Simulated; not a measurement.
# C3H5BO: single points with varied inputs, part 2 of 2

Gaussian basis; the settings change from run to run.

## Step 9: revPBE0/def2-mTZVP

Set apart from the defaults: multiplicity 3, atoms shaken by 0.03 Å, a grid of angular degree 47, D3(BJ) with three-body dispersion.

File in.yaml:

```yaml
crystal:
  periodic: [false, false, false]
  atoms:
    - {symbol: C, position_ang: [-1.098228, -1.938518, -0.158502]}
    - {symbol: C, position_ang: [-0.373120, -0.708882, -0.074578]}
    - {symbol: C, position_ang: [0.220014, 0.303052, 0.121500]}
    - {symbol: B, position_ang: [0.997934, 1.556128, 0.345471]}
    - {symbol: O, position_ang: [1.304768, 2.388162, -0.704914]}
    - {symbol: H, position_ang: [-2.100847, -1.918452, 0.270619]}
    - {symbol: H, position_ang: [-0.577526, -2.796194, 0.250556]}
    - {symbol: H, position_ang: [-1.252918, -2.214455, -1.216116]}
    - {symbol: H, position_ang: [1.302555, 1.941335, 1.462419]}
    - {symbol: H, position_ang: [1.807337, 3.197589, -0.482207]}
basis:
  gaussian: {orbitals: def2-mTZVP, final_grid: {core_spheres: 20, valence_spheres: 16, degree: 47}}
magnetization: {spin_polarized: true, initial_magnetization: 2}
hamiltonian: {xc: {name: revPBE0}, dispersion: d3bjatm}
output: {forces: true}
```

Started as:

```console
dft run in.yaml --threads 2 --pin off --events-out ev --progress --plain --max-ram 4352MiB
```

Standard output:

```text
Functional definition: revPBE0
  name "revPBE0"
  cite "Zhang & Yang, Phys. Rev. Lett. 80, 890 (1998) doi:10.1103/PhysRevLett.80.890"
  cite "Adamo & Barone, J. Chem. Phys. 110, 6158 (1999) doi:10.1063/1.478522"
  cite "Perdew, Burke & Ernzerhof, Phys. Rev. Lett. 77, 3865 (1996) doi:10.1103/PhysRevLett.77.3865"
  parameter a = 0.25
  parameter kappa = 1.245
  parameter beta = 0.06672455060314922
  exchange = (1 - a)*pbe_x(kappa = kappa, mu = beta*pi^2/3) + a*exact_x
  correlation = pbe_c(beta = beta)
1094 factors; integrals over basis functions are off by at most 1.1e-3 eV
mean field evaluation 1: about -5901.0335 eV, gradient 4.5e1 eV
mean field evaluation 2: about -5896.1036 eV, gradient 5.5e1 eV
mean field evaluation 4: about -5909.8994 eV, gradient 4.2e0 eV
mean field evaluation 8: about -5910.0529 eV, gradient 4.2e-1 eV
mean field evaluation 16: about -5910.0589 eV, gradient 4.0e-2 eV
mean field evaluation 32: about -5910.1807 eV, gradient 4.2e-4 eV
mean field -5910.18073664 eV, -217.1951360072 hartree, gradient 5.1e-6 eV, S^2 2.006137; 2 other end points of the search recorded, 0 dependent functions left out
the calculation of the forces begins
reference -5910.18078080 eV, -217.1951376298 hartree; 19, 17 occupied and 96, 98 virtual orbitals, 1094 factors
Total energy: -5910.52627529 eV, -217.2078343181 hartree
Atom 0 at    -1.098228    -1.938518    -0.158502 Å, force     0.046552    -0.170218    -1.368292 eV/Å
Atom 1 at    -0.373120    -0.708882    -0.074578 Å, force    -5.390807    -9.496381    -1.298993 eV/Å
Atom 2 at     0.220014     0.303052     0.121500 Å, force     5.452458     9.412606     1.577877 eV/Å
Atom 3 at     0.997934     1.556128     0.345471 Å, force     0.197014     0.440873     1.170465 eV/Å
Atom 4 at     1.304768     2.388162    -0.704914 Å, force     0.476039     0.931544    -1.043154 eV/Å
Atom 5 at    -2.100847    -1.918452     0.270619 Å, force    -0.310391     0.159112     0.350400 eV/Å
Atom 6 at    -0.577526    -2.796194     0.250556 Å, force     0.294305    -0.183274     0.568691 eV/Å
Atom 7 at    -1.252918    -2.214455    -1.216116 Å, force    -0.065491     0.250594     0.119404 eV/Å
Atom 8 at     1.302555     1.941335     1.462419 Å, force    -0.163075    -0.452924    -0.178356 eV/Å
Atom 9 at     1.807337     3.197589    -0.482207 Å, force    -0.536602    -0.891932     0.101957 eV/Å
Dipole moment:    -0.267388    -0.463754    -0.007358 e Å
```

Run time: 11 s. Hardware: 2 threads of AMD EPYC 9R45, shared host.

Largest force 10.997 eV/Å, dipole 2.57 D, ⟨S²⟩ 2.006.

## Step 10: revPBE/def2-TZVPD

Set apart from the defaults: charge +1, multiplicity 2.

File in.yaml:

```yaml
crystal:
  periodic: [false, false, false]
  atoms:
    - {symbol: C, position_ang: [-1.124229, -1.952043, -0.154218]}
    - {symbol: C, position_ang: [-0.396647, -0.711111, -0.002639]}
    - {symbol: C, position_ang: [0.210867, 0.327975, 0.115424]}
    - {symbol: B, position_ang: [0.974143, 1.617790, 0.343268]}
    - {symbol: O, position_ang: [1.310738, 2.386233, -0.721466]}
    - {symbol: H, position_ang: [-2.101903, -1.884233, 0.330206]}
    - {symbol: H, position_ang: [-0.579875, -2.777477, 0.311788]}
    - {symbol: H, position_ang: [-1.280711, -2.195655, -1.207639]}
    - {symbol: H, position_ang: [1.280367, 1.960190, 1.453439]}
    - {symbol: H, position_ang: [1.790550, 3.177129, -0.465363]}
basis:
  gaussian: {orbitals: def2-TZVPD}
total_charge: 1
magnetization: {spin_polarized: true, initial_magnetization: 1}
hamiltonian: {xc: {name: revPBE}}
output: {forces: true}
```

Same command.

Standard output:

```text
Functional definition: revPBE
  name "revPBE"
  cite "Zhang & Yang, Phys. Rev. Lett. 80, 890 (1998) doi:10.1103/PhysRevLett.80.890"
  cite "Perdew, Burke & Ernzerhof, Phys. Rev. Lett. 77, 3865 (1996) doi:10.1103/PhysRevLett.77.3865"
  parameter kappa = 1.245
  parameter beta = 0.06672455060314922
  exchange = pbe_x(kappa = kappa, mu = beta*pi^2/3)
  correlation = pbe_c(beta = beta)
1126 factors; their error is unknown
mean field evaluation 1: about -5885.3599 eV, gradient 7.3e1 eV
mean field evaluation 2: about -5824.5903 eV, gradient 1.3e2 eV
mean field evaluation 4: about -5901.3608 eV, gradient 2.9e1 eV
mean field evaluation 8: about -5906.8265 eV, gradient 1.3e0 eV
mean field evaluation 16: about -5906.8087 eV, gradient 6.2e-3 eV
mean field evaluation 32: about -5906.8087 eV, gradient 2.4e-6 eV
mean field -5906.80872417 eV, -217.0712168344 hartree, gradient 2.4e-6 eV, S^2 0.751964; 5 other end points of the search recorded, 0 dependent functions left out
the calculation of the forces begins
reference -5906.80878772 eV, -217.0712191701 hartree; 18, 17 occupied and 215, 216 virtual orbitals, 1126 factors
Total energy: -5906.80878772 eV, -217.0712191701 hartree
Atom 0 at    -1.124229    -1.952043    -0.154218 Å, force     0.393306     0.892373     0.748594 eV/Å
Atom 1 at    -0.396647    -0.711111    -0.002639 Å, force    -2.666341    -4.621067    -0.478868 eV/Å
Atom 2 at     0.210867     0.327975     0.115424 Å, force     2.186821     3.673913     0.783718 eV/Å
Atom 3 at     0.974143     1.617790     0.343268 Å, force    -0.051314     0.137302    -1.317752 eV/Å
Atom 4 at     1.310738     2.386233    -0.721466 Å, force    -0.298932    -0.577340     0.332947 eV/Å
Atom 5 at    -2.101903    -1.884233     0.330206 Å, force    -0.408525     0.174322    -0.005997 eV/Å
Atom 6 at    -0.579875    -2.777477     0.311788 Å, force     0.397525    -0.301353    -0.027964 eV/Å
Atom 7 at    -1.280711    -2.195655    -1.207639 Å, force    -0.018335    -0.093394    -0.592742 eV/Å
Atom 8 at     1.280367     1.960190     1.453439 Å, force    -0.013761    -0.120907     0.565806 eV/Å
Atom 9 at     1.790550     3.177129    -0.465363 Å, force     0.479555     0.836150    -0.007741 eV/Å
Dipole moment:    -0.132329    -0.280224     0.254252 e Å
```

Run time: 6 s. Hardware: 2 threads of AMD EPYC 9R45, shared host; peak memory 0.6 GiB.

Largest force 5.357 eV/Å, ⟨S²⟩ 0.752.

## Step 11: All runs side by side

```tsv
level	charge	multiplicity	geometry	functions	energy (eV)	time
CCSD(T)/6-31G*	0	1	relaxed	85	-5898.037	1.6 s
PBE0-DH/cc-pVTZ-DK	0	1	shaken	220	-5913.309	34 s
RPA/def2-SVPD	0	1	shaken	143	-5897.331	1.4 s
SVWN5/STO-3G	0	1	relaxed	30	-5789.353	0.3 s
SVWN5/6-31++G**	0	1	shaken	125	-5863.554	0.65 s
PBE/6-31G*	1	2	relaxed	85	-5898.622	1.6 s
r2SCAN/def2-TZVPP	0	1	relaxed	225	-5914.599	2.1 s
revPBE0/def2-mTZVP	0	3	shaken	115	-5910.526	11 s
revPBE/def2-TZVPD	1	2	relaxed	233	-5906.809	6 s
```

## Step 12: Outcome

The summary covers parts 1 to 2.

```
                                         quantity                     value
                                             runs                         9
                                         quickest       SVWN5/STO-3G, 0.3 s
                                          slowest  PBE0-DH/cc-pVTZ-DK, 34 s
spread of total energies, same state and geometry                  125.2 eV
```

In words: PBE0-DH/cc-pVTZ-DK took 112 times as long as SVWN5/STO-3G. The jobs differ in tasks and options as well as level. Total energies at one charge and spin differ by 125 eV between levels, so only differences within one level mean anything. At the PBE0-D4/def2-TZVP geometry and in the same state, runs without warnings or point charges leave forces up to 0.47 eV/Å (r2SCAN/def2-TZVPP), against 7.1 eV/Å where the atoms were moved.
